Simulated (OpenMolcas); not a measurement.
# Ir⁶⁺ among point charges: CASSCF and CASPT2 levels and susceptibility, part 2 of 2

How does a field of 6 point charges split the states of Ir⁶⁺, and what χT follows?

OpenMolcas 26.06; ANO-RCC-VTZP, DKH2, active space 3 electrons in 5 orbitals (5d), orbitals: per spin and parity. Surroundings: 6 point charges of -1 e arranged as a tetragonal octahedron (D4h), 2.12 Å from the ion, with the axial distance 2.523 Å. The steps go on from the part before.

## 5. RASSI: spin-orbit coupling between the states

Contents of a.inp:

```
&RASSI
NrOfJobIphs=2 10 40
1 2 3 4 5 6 7 8 9 10
1 2 3 4 5 6 7 8 9 10 11 12 13 14 15 16 17 18 19 20 21 22 23 24 25 26 27
28 29 30 31 32 33 34 35 36 37 38 39 40
IphNames
JOB001
JOB002
EJob
SpinOrbit
DIPRint=1.0
SOCoupling=1000.0
Subsets=2
Property=9
'ANGMOM' 1 'ANGMOM' 2 'ANGMOM' 3 'MLTPL  1' 1 'MLTPL  1' 2 'MLTPL  1' 3
'AMFI' 1 'AMFI' 2 'AMFI' 3
SOProperty=3
'ANGMOM' 1 'ANGMOM' 2 'ANGMOM' 3
```

What it wrote:

```text
SPIN-FREE ENERGIES:
  (Shifted by EMIN (a.u.) =     -17811.0247810876)

 SF State       Relative EMIN(au)   Rel lowest level(eV)    D:o, cm**(-1)      L_eff

     1             0.0000000000        0.0000000000              0.0000         3.0
     2             0.0068336819        0.1859539576           1499.8198         3.0
     3             0.0068336819        0.1859539576           1499.8198         3.0
     4             0.0121198297        0.3297973679           2659.9952         3.0
     5             0.0166583482        0.4532967471           3656.0848         2.9
     6             0.0177257877        0.4823432551           3890.3607         3.0
     7             0.0177257877        0.4823432551           3890.3607         3.0
     8             0.0707777714        1.9259612748          15533.9253         1.2
    11             0.0782602903        2.1295709859          17176.1484         4.0
    12             0.0794399955        2.1616724019          17435.0637         4.0
    13             0.0794399955        2.1616724019          17435.0637         4.0
    14             0.0797163920        2.1691935320          17495.7257         4.0
    15             0.0815539920        2.2191971758          17899.0323         4.1
    16             0.0830948471        2.2611259789          18237.2109         4.0
     9             0.0836161868        2.2753123553          18351.6318         1.0
    10             0.0836161868        2.2753123553          18351.6318         1.0
    17             0.0846650430        2.3038531865          18581.8291         4.0
    18             0.0846650430        2.3038531865          18581.8291         4.0
    19             0.0849454309        2.3114829310          18643.3671         4.0
    20             0.0959161906        2.6100125095          21051.1706         4.2
    21             0.0959161906        2.6100125095          21051.1706         4.2
    22             0.0967019604        2.6313943954          21223.6271         4.9
    23             0.0984992388        2.6803008311          21618.0841         4.7
    24             0.1036737026        2.8211051655          22753.7477         4.5
    25             0.1044134715        2.8412353031          22916.1082         3.1
    26             0.1044134715        2.8412353031          22916.1082         3.1
    27             0.1081529915        2.9429928256          23736.8379         1.6
    28             0.1095423278        2.9807985909          24041.7620         4.7
    29             0.1095423278        2.9807985909          24041.7620         4.7
    30             0.1114297066        3.0321567852          24455.9938         4.2
    31             0.1129646983        3.0739260366          24792.8855         4.3
    32             0.1129646983        3.0739260366          24792.8855         4.3
    33             0.1131003811        3.0776181541          24822.6644         2.6
    34             0.1161472075        3.1605265257          25491.3656         4.8
    35             0.1166612663        3.1745147774          25604.1884         2.9
    36             0.1249812450        3.4009129299          27430.2127         3.2
    37             0.1249812450        3.4009129299          27430.2127         3.2
    38             0.1269465054        3.4543903923          27861.5375         3.3
    39             0.1714344598        4.6649693014          37625.5149         3.0
    40             0.1715229356        4.6673768513          37644.9331         3.0
Eigenvalues of complex Hamiltonian:
   -----------------------------------
  (Shifted by EMIN (a.u.) =     -17811.0247810876)

 SO State       Relative EMIN(au)   Rel lowest level(eV)    D:o, cm**(-1)     J-value

     1            -0.0674379134        0.0000000000              0.0000         0.8
     2            -0.0674379134        0.0000000000              0.0000         0.8
     3            -0.0627879043        0.1265331920           1020.5590         1.5
     4            -0.0627879043        0.1265331920           1020.5590         1.5
     5            -0.0311688645        0.9869310990           7960.1361         1.4
     6            -0.0311688645        0.9869310990           7960.1361         1.4
     7            -0.0282998793        1.0650001633           8589.8056         2.4
     8            -0.0282998793        1.0650001633           8589.8056         2.4
     9            -0.0262090969        1.1218932487           9048.6793         1.9
    10            -0.0262090969        1.1218932487           9048.6793         1.9
    11            -0.0013997757        1.7969892712          14493.6959         3.0
    12            -0.0013997757        1.7969892712          14493.6959         3.0
    13            -0.0012227394        1.8018066739          14532.5509         2.1
    14            -0.0012227394        1.8018066739          14532.5509         2.1
    15             0.0012034730        1.8678272779          15065.0430         3.0
    16             0.0012034730        1.8678272779          15065.0430         3.0
    17             0.0020475668        1.8907962383          15250.3001         2.8
    18             0.0020475668        1.8907962383          15250.3001         2.8
    19             0.0160880907        2.2728583580          18331.8389         3.6
    20             0.0160880907        2.2728583580          18331.8389         3.6
    21             0.0170493901        2.2990166484          18542.8198         3.5
    22             0.0170493901        2.2990166484          18542.8198         3.5
    23             0.0184615035        2.3374422121          18852.7429         3.0
    24             0.0184615035        2.3374422121          18852.7429         3.0
    25             0.0190307628        2.3529325463          18977.6808         3.4
    26             0.0190307628        2.3529325463          18977.6808         3.4
    27             0.0222386859        2.4402245799          19681.7386         2.9
    28             0.0222386859        2.4402245799          19681.7386         2.9
    29             0.0251533196        2.5195358045          20321.4267         2.9
    30             0.0251533196        2.5195358045          20321.4267         2.9
    31             0.0274126064        2.5810141290          20817.2829         1.9
    32             0.0274126064        2.5810141290          20817.2829         1.9
    33             0.0363661158        2.8246515325          22782.3510         0.8
    34             0.0363661158        2.8246515325          22782.3510         0.8
    35             0.0643390611        3.5858341519          28921.7029         3.3
    36             0.0643390611        3.5858341519          28921.7029         3.3
    37             0.0659750555        3.6303518253          29280.7622         3.4
    38             0.0659750555        3.6303518253          29280.7622         3.4
    39             0.0665112232        3.6449416934          29398.4374         2.3
    40             0.0665112232        3.6449416934          29398.4374         2.3
    41             0.0681976252        3.6908310288          29768.5598         3.4
Weights of the five most important spin-orbit-free states for each spin-orbit state.

 SO State  Total energy (au)           Spin-free states, spin, and weights
 -------------------------------------------------------------------------------------------------------
    1        -0.067438       2 1.5  0.1976    3 1.5  0.1976    1 1.5  0.1686    4 1.5  0.0911    6 1.5  0.0722
    2        -0.067438       2 1.5  0.1976    3 1.5  0.1976    1 1.5  0.1686    4 1.5  0.0911    6 1.5  0.0722
    3        -0.062788       1 1.5  0.1994    5 1.5  0.1551    4 1.5  0.1375    7 1.5  0.1074    6 1.5  0.1074
    4        -0.062788       1 1.5  0.1994    5 1.5  0.1551    4 1.5  0.1375    7 1.5  0.1074    6 1.5  0.1074
    5        -0.031169       2 1.5  0.2348    3 1.5  0.2348    1 1.5  0.2108    4 1.5  0.0831    6 1.5  0.0789
    6        -0.031169       2 1.5  0.2348    3 1.5  0.2348    1 1.5  0.2108    4 1.5  0.0831    6 1.5  0.0789
    7        -0.028300       1 1.5  0.2431    5 1.5  0.1762    4 1.5  0.1402    7 1.5  0.1149    6 1.5  0.1149
    8        -0.028300       1 1.5  0.2431    5 1.5  0.1762    4 1.5  0.1402    7 1.5  0.1149    6 1.5  0.1149
    9        -0.026209       5 1.5  0.1737    4 1.5  0.1668    7 1.5  0.1661    6 1.5  0.1661    3 1.5  0.1335
   10        -0.026209       5 1.5  0.1737    4 1.5  0.1668    7 1.5  0.1661    6 1.5  0.1661    3 1.5  0.1335
   11        -0.001400       1 1.5  0.3326    5 1.5  0.2272    2 1.5  0.0654    3 1.5  0.0654    6 1.5  0.0518
   12        -0.001400       1 1.5  0.3326    5 1.5  0.2272    2 1.5  0.0654    3 1.5  0.0654    6 1.5  0.0518
```

Time for these steps: 12 s (1 thread, shared host).

Spin-free states, with their symmetry labels:

| state | degeneracy | E (cm-1) | free-ion L (%) |
| --- | --- | --- | --- |
| 4B1 | 1 | 0 | F (100) |
| 4E | 2 | 1500 | F (99) |
| 4B2 | 1 | 2660 | F (100) |
| 4A2 | 1 | 3656 | F (95) |
| 4E | 2 | 3890 | F (100) |
| 4A2 | 1 | 15534 | P (95) |
| 2A1 | 1 | 17176 | G (89) |
| 2E | 2 | 17435 | G (89) |
| 2B1 | 1 | 17496 | G (90) |
| 2A2 | 1 | 17899 | G (82) |
| 2A1 | 1 | 18237 | G (97) |
| 4E | 2 | 18352 | P (99) |
| 2E | 2 | 18582 | G (92) |
| 2B2 | 1 | 18643 | G (96) |
| 2E | 2 | 21051 | H (66) |
| 2A2 | 1 | 21224 | H (91) |
| 2B2 | 1 | 21618 | H (83) |
| 2B1 | 1 | 22754 | H (75) |
| 2E | 2 | 22916 | P (59) |
| 2A2 | 1 | 23737 | P (89) |
| 2E | 2 | 24042 | H (85) |
| 2A1 | 1 | 24456 | H (64) |
| 2E | 2 | 24793 | H (68) |
| 2B2 | 1 | 24823 | D (86) |

With spin-orbit coupling:

```json
{"E (cm-1)": "0.0", "Degeneracy": "2", "Label": "E3/2", "2S+1": "4", "g": "0.38 0.38 1.37"}
{"E (cm-1)": "1021", "Degeneracy": "2", "Label": "E1/2", "2S+1": "4", "g": "0.05 1.08 1.08"}
{"E (cm-1)": "7960", "Degeneracy": "2", "Label": "E3/2", "2S+1": "4", "g": "2.22 2.22 3.41"}
{"E (cm-1)": "8590", "Degeneracy": "2", "Label": "E1/2", "2S+1": "4", "g": "1.17 3.28 3.28"}
{"E (cm-1)": "9049", "Degeneracy": "2", "Label": "E3/2", "2S+1": "4", "g": "1.05 1.64 1.64"}
{"E (cm-1)": "14494", "Degeneracy": "2", "Label": "E3/2", "2S+1": "4", "g": "0.84 3.81 3.81"}
{"E (cm-1)": "14533", "Degeneracy": "2", "Label": "E1/2", "2S+1": "4", "g": "1.28 1.28 5.91"}
{"E (cm-1)": "15065", "Degeneracy": "2", "Label": "E1/2", "2S+1": "4", "g": "1.13 3.43 3.43"}
{"E (cm-1)": "15250", "Degeneracy": "2", "Label": "E3/2", "2S+1": "4", "g": "2.82 3.45 3.45"}
{"E (cm-1)": "18332", "Degeneracy": "2", "Label": "E3/2", "2S+1": "4", "g": "2.06 3.32 3.32"}
{"E (cm-1)": "18543", "Degeneracy": "2", "Label": "E1/2", "2S+1": "4", "g": "2.48 2.48 5.24"}
{"E (cm-1)": "18853", "Degeneracy": "2", "Label": "E1/2", "2S+1": "4", "g": "0.49 0.49 1.98"}
{"E (cm-1)": "18978", "Degeneracy": "2", "Label": "E3/2", "2S+1": "4", "g": "1.84 1.84 3.93"}
{"E (cm-1)": "19682", "Degeneracy": "2", "Label": "E1/2", "2S+1": "4", "g": "3.46 3.46 6.40"}
{"E (cm-1)": "20321", "Degeneracy": "2", "Label": "E3/2", "2S+1": "4", "g": "1.61 1.61 3.60"}
{"E (cm-1)": "20817", "Degeneracy": "2", "Label": "E1/2", "2S+1": "4", "g": "1.58 1.66 1.66"}
{"E (cm-1)": "22782", "Degeneracy": "2", "Label": "E1/2", "2S+1": "4", "g": "1.48 1.48 2.62"}
{"E (cm-1)": "28922", "Degeneracy": "2", "Label": "E1/2", "2S+1": "2", "g": "0.63 2.61 2.61"}
{"E (cm-1)": "29281", "Degeneracy": "2", "Label": "E3/2", "2S+1": "2", "g": "1.85 2.36 2.36"}
{"E (cm-1)": "29398", "Degeneracy": "2", "Label": "E1/2", "2S+1": "2", "g": "0.57 0.57 4.80"}
{"E (cm-1)": "29769", "Degeneracy": "2", "Label": "E3/2", "2S+1": "2", "g": "1.76 3.42 3.42"}
{"E (cm-1)": "29832", "Degeneracy": "2", "Label": "E1/2", "2S+1": "2", "g": "1.08 4.59 4.59"}
{"E (cm-1)": "30102", "Degeneracy": "2", "Label": "E3/2", "2S+1": "2", "g": "0.29 3.10 3.10"}
{"E (cm-1)": "31011", "Degeneracy": "2", "Label": "E3/2", "2S+1": "2", "g": "1.77 1.77 4.03"}
```

The table of states holds 24 of 37 computed; the rest, higher up, is left out. Principal g values are given for doublets only; a zero marks a field direction without first-order Zeeman splitting.

Powder χT (cm³ K/mol): 0.07 at 2 K, 0.07 at 5 K, 0.07 at 10 K, 0.07 at 20 K, 0.07 at 50 K, 0.08 at 100 K, 0.08 at 150 K, 0.09 at 200 K, 0.09 at 250 K, 0.10 at 300 K.

## 6. CASPT2: IPEA 0.25, imaginary shift 0.1 (closed shells correlated: 5s 5p)

Contents of a.inp:

```
>>> COPY JOB001 $Project.JobIph
&CASPT2
Multistate=10 1 2 3 4 5 6 7 8 9 10
NoMult
Frozen=14 16
IPEA=0.25
Imaginary=0.1
MaxIter=60
WThr=0.0 0.3 0.05
PrWF=0.5
NoMix
>>> COPY JOB002 $Project.JobIph
&CASPT2
Multistate=40 1 2 3 4 5 6 7 8 9 10 11 12 13 14 15 16 17 18 19 20 21 22
23 24 25 26 27 28 29 30 31 32 33 34 35 36 37 38 39 40
NoMult
Frozen=14 16
IPEA=0.25
Imaginary=0.1
MaxIter=60
WThr=0.0 0.3 0.05
PrWF=0.5
NoMix
```

Command:

```bash
OMP_NUM_THREADS=1 MOLCAS_MEM=1689 MOLCAS_PROJECT=a pymolcas a.inp > a.log
```

What it wrote:

```text
Orbital specifications:
      -----------------------

      Symmetry species                           1   2
                                                ag  au
      Frozen orbitals                           14  16
      Inactive orbitals                          1   3
      Active orbitals                            5   0
      Secondary orbitals                        22  23
      Deleted orbitals                           0   0
      Number of basis functions                 42  42
Type of calculation                        SS-CASPT2
      Fock operator                              state-specific
      IPEA shift                                 0.25
      Real shift                                 0.00
      Imaginary shift                            0.10
      The input orbitals will be transformed to quasi-canonical
Reference energy:      -17811.0247810876
      E2 (Non-variational):      -0.2315963234
      Shift correction:          -0.0000551928
      E2 (Variational):          -0.2316515162
      Total energy:          -17811.2564326038
      Residual norm:              0.0000003071
      Reference weight:           0.96730
      Contributions to the CASPT2 correlation energy
      Active & Virtual Only:         -0.0141212885
      One Inactive Excited:          -0.1082191249
      Two Inactive Excited:          -0.1092559100
Reference energy:      -17811.0179474057
      E2 (Non-variational):      -0.2324657237
      Shift correction:          -0.0000561707
      E2 (Variational):          -0.2325218944
      Total energy:          -17811.2504693001
      Residual norm:              0.0000004012
      Reference weight:           0.96700
      Contributions to the CASPT2 correlation energy
      Active & Virtual Only:         -0.0144555254
      One Inactive Excited:          -0.1086133605
      Two Inactive Excited:          -0.1093968378
::    CASPT2 Root  1     Total energy: -17811.25643260
::    CASPT2 Root  2     Total energy: -17811.25046930
::    CASPT2 Root  3     Total energy: -17811.25046930
::    CASPT2 Root  4     Total energy: -17811.24434678
::    CASPT2 Root  5     Total energy: -17811.24259071
::    CASPT2 Root  6     Total energy: -17811.24071911
::    CASPT2 Root  7     Total energy: -17811.24071911
::    CASPT2 Root  8     Total energy: -17811.19722793
::    CASPT2 Root  9     Total energy: -17811.18444064
::    CASPT2 Root 10     Total energy: -17811.18444063
Orbital specifications:
      -----------------------

      Symmetry species                           1   2
                                                ag  au
      Frozen orbitals                           14  16
      Inactive orbitals                          1   3
      Active orbitals                            5   0
      Secondary orbitals                        22  23
      Deleted orbitals                           0   0
      Number of basis functions                 42  42
Type of calculation                        SS-CASPT2
      Fock operator                              state-specific
      IPEA shift                                 0.25
      Real shift                                 0.00
      Imaginary shift                            0.10
      The input orbitals will be transformed to quasi-canonical
Reference energy:      -17810.9465207973
      E2 (Non-variational):      -0.2428800273
      Shift correction:          -0.0000757145
      E2 (Variational):          -0.2429557419
      Total energy:          -17811.1894765392
      Residual norm:              0.0000004431
      Reference weight:           0.96369
      Contributions to the CASPT2 correlation energy
      Active & Virtual Only:         -0.0217102442
      One Inactive Excited:          -0.1105186752
      Two Inactive Excited:          -0.1106511080
Reference energy:      -17810.9453410920
      E2 (Non-variational):      -0.2429915056
      Shift correction:          -0.0000737637
      E2 (Variational):          -0.2430652694
      Total energy:          -17811.1884063614
      Residual norm:              0.0000005586
      Reference weight:           0.96371
      Contributions to the CASPT2 correlation energy
      Active & Virtual Only:         -0.0218606278
      One Inactive Excited:          -0.1104243838
      Two Inactive Excited:          -0.1107064941
::    CASPT2 Root  1     Total energy: -17811.18947654
::    CASPT2 Root  2     Total energy: -17811.18840636
::    CASPT2 Root  3     Total energy: -17811.18840636
::    CASPT2 Root  4     Total energy: -17811.18760812
::    CASPT2 Root  5     Total energy: -17811.18590231
::    CASPT2 Root  6     Total energy: -17811.18486859
::    CASPT2 Root  7     Total energy: -17811.18311377
::    CASPT2 Root  8     Total energy: -17811.18311376
::    CASPT2 Root  9     Total energy: -17811.18335211
::    CASPT2 Root 10     Total energy: -17811.17347053
::    CASPT2 Root 11     Total energy: -17811.17347054
::    CASPT2 Root 12     Total energy: -17811.17117827
::    CASPT2 Root 13     Total energy: -17811.17022856
::    CASPT2 Root 14     Total energy: -17811.16574651
::    CASPT2 Root 15     Total energy: -17811.16840218
::    CASPT2 Root 16     Total energy: -17811.16840218
::    CASPT2 Root 17     Total energy: -17811.16831583
::    CASPT2 Root 18     Total energy: -17811.15905375
::    CASPT2 Root 19     Total energy: -17811.15905375
::    CASPT2 Root 20     Total energy: -17811.15852696
::    CASPT2 Root 21     Total energy: -17811.15642741
::    CASPT2 Root 22     Total energy: -17811.15642741
::    CASPT2 Root 23     Total energy: -17811.15954480
::    CASPT2 Root 24     Total energy: -17811.15150148
::    CASPT2 Root 25     Total energy: -17811.15336327
::    CASPT2 Root 26     Total energy: -17811.14576322
::    CASPT2 Root 27     Total energy: -17811.14576322
::    CASPT2 Root 28     Total energy: -17811.14179646
::    CASPT2 Root 29     Total energy: -17811.10924972
::    CASPT2 Root 30     Total energy: -17811.10931423
```

This run: 9.8 s of run time, 1 thread, shared host.

SS-CASPT2: lowest energy less the reference's lowest, -0.2317 hartree; reference weights 0.958 to 0.967.

States without spin-orbit coupling:

| state | degeneracy | E (cm-1) | free-ion L (%) |
| --- | --- | --- | --- |
| 4B1 | 1 | 0 | F (100) |
| 4E | 2 | 1309 | F (99) |
| 4B2 | 1 | 2653 | F (100) |
| 4A2 | 1 | 3038 | F (95) |
| 4E | 2 | 3449 | F (100) |
| 4A2 | 1 | 12994 | P (95) |
| 2A1 | 1 | 14695 | G (89) |
| 2E | 2 | 14930 | G (89) |
| 2B1 | 1 | 15105 | G (90) |
| 2A2 | 1 | 15480 | G (82) |
| 2A1 | 1 | 15706 | G (97) |
| 4E | 2 | 15800 | P (99) |
| 2B2 | 1 | 16039 | G (96) |
| 2E | 2 | 16092 | G (92) |
| 2E | 2 | 18208 | H (66) |
| 2A2 | 1 | 18711 | H (91) |
| 2B2 | 1 | 18920 | H (83) |
| 2E | 2 | 19320 | P (59) |
| 2A2 | 1 | 19339 | P (89) |
| 2B1 | 1 | 19903 | H (75) |
| 2B2 | 1 | 21264 | D (86) |
| 2E | 2 | 21372 | H (85) |
| 2A1 | 1 | 21488 | H (64) |
| 2E | 2 | 21949 | H (68) |

With spin-orbit coupling:

| E (cm-1) | Degeneracy | Label | 2S+1 | g |
| --- | --- | --- | --- | --- |
| 0 | 2 | E3/2 | 4 | 0.33 0.33 1.47 |
| 1020 | 2 | E1/2 | 4 | 0.19 1.10 1.10 |
| 8400 | 2 | E3/2 | 4 | 2.27 2.27 3.22 |
| 8960 | 2 | E1/2 | 4 | 1.08 3.24 3.24 |
| 9320 | 2 | E3/2 | 4 | 0.94 1.80 1.80 |
| 14500 | 2 | E3/2 | 4 | 1.50 3.32 3.32 |
| 14670 | 2 | E1/2 | 4 | 1.98 1.98 4.31 |
| 15080 | 2 | E1/2 | 4 | 2.51 2.60 2.60 |
| 15300 | 2 | E3/2 | 4 | 3.09 3.09 3.50 |
| 17300 | 2 | E3/2 | 4 | 0.67 0.67 3.61 |
| 17780 | 2 | E1/2 | 4 | 0.74 0.74 2.05 |
| 18090 | 2 | E1/2 | 4 | 0.80 0.80 5.08 |
| 18130 | 2 | E3/2 | 2 | 3.07 3.27 3.27 |
| 18990 | 2 | E1/2 | 2 | 0.39 3.37 3.37 |
| 19040 | 2 | E3/2 | 2 | 1.10 3.97 3.97 |
| 19350 | 2 | E1/2 | 4 | 1.54 1.54 7.19 |
| 20690 | 2 | E1/2 | 4 | 1.71 1.71 2.48 |
| 27670 | 2 | E1/2 | 2 | 0.45 3.18 3.18 |
| 28050 | 2 | E3/2 | 2 | 1.94 1.94 2.21 |
| 28090 | 2 | E1/2 | 2 | 0.06 0.06 5.78 |
| 28530 | 2 | E3/2 | 2 | 1.93 1.93 3.90 |
| 28570 | 2 | E1/2 | 4 | 0.97 4.54 4.54 |
| 28810 | 2 | E3/2 | 2 | 1.73 1.73 2.78 |
| 29820 | 2 | E3/2 | 2 | 1.38 1.38 4.73 |

Powder χT (cm³ K/mol): 0.07 at 2 K, 0.07 at 5 K, 0.08 at 10 K, 0.08 at 20 K, 0.08 at 50 K, 0.08 at 100 K, 0.09 at 150 K, 0.09 at 200 K, 0.10 at 250 K, 0.10 at 300 K.

## 7. The methods side by side

A. CASSCF
B. SS-CASPT2, IPEA 0.25, imaginary shift 0.1 (closed shells correlated: 5s 5p)

| method | ground state | first state of that spin (cm-1) | first gap with spin-orbit (cm-1) | χT at 300 K |
| --- | --- | --- | --- | --- |
| A | 4B1 | 4E 1500 | 1020.6 | 0.10 |
| B | 4B1 | 4E 1309 | 1022.9 | 0.10 |

## 8. Results

The summary covers parts 1 to 2.

| quantity | value |
| --- | --- |
| method | SS-CASPT2, IPEA 0.25, imaginary shift 0.1 (closed shells correlated: 5s 5p) |
| spin-free ground state | 4B1, 1-fold in its orbital part |
| first state of the same spin within the active space | 4E at 1310 cm⁻¹ |
| lowest level | 2-fold E3/2, g = 0.33, 0.33, 1.47 |
| next level | 1022.9 cm⁻¹ |
| χT at 300 K | 0.10 cm³ K/mol |
| effective moment at 300 K | 0.91 μB |

Cost by method:

| method | time of its own steps | time with the reference |
| --- | --- | --- |
| A. CASSCF | 12 s | 12 s |
| B. SS-CASPT2, IPEA 0.25, imaginary shift 0.1, +5s 5p | 9.8 s | 22 s |

Times are of one thread on a shared host.

What this shows: The spin-free ground state (4B1) comes to 100 % from free-ion F terms and keeps the highest spin of the shell. χT at 300 K is 0.10, against 1.88 cm³ K/mol for the spin alone, so spin-orbit coupling lowers it. The field of point charges can differ much from that of real complexes. This is an electrostatic model: the charges have no orbitals.

Run times: of two timed runs behind this, the shorter needed 9.8 s of wall time and the longer 12 s, on one thread (processor not recorded).
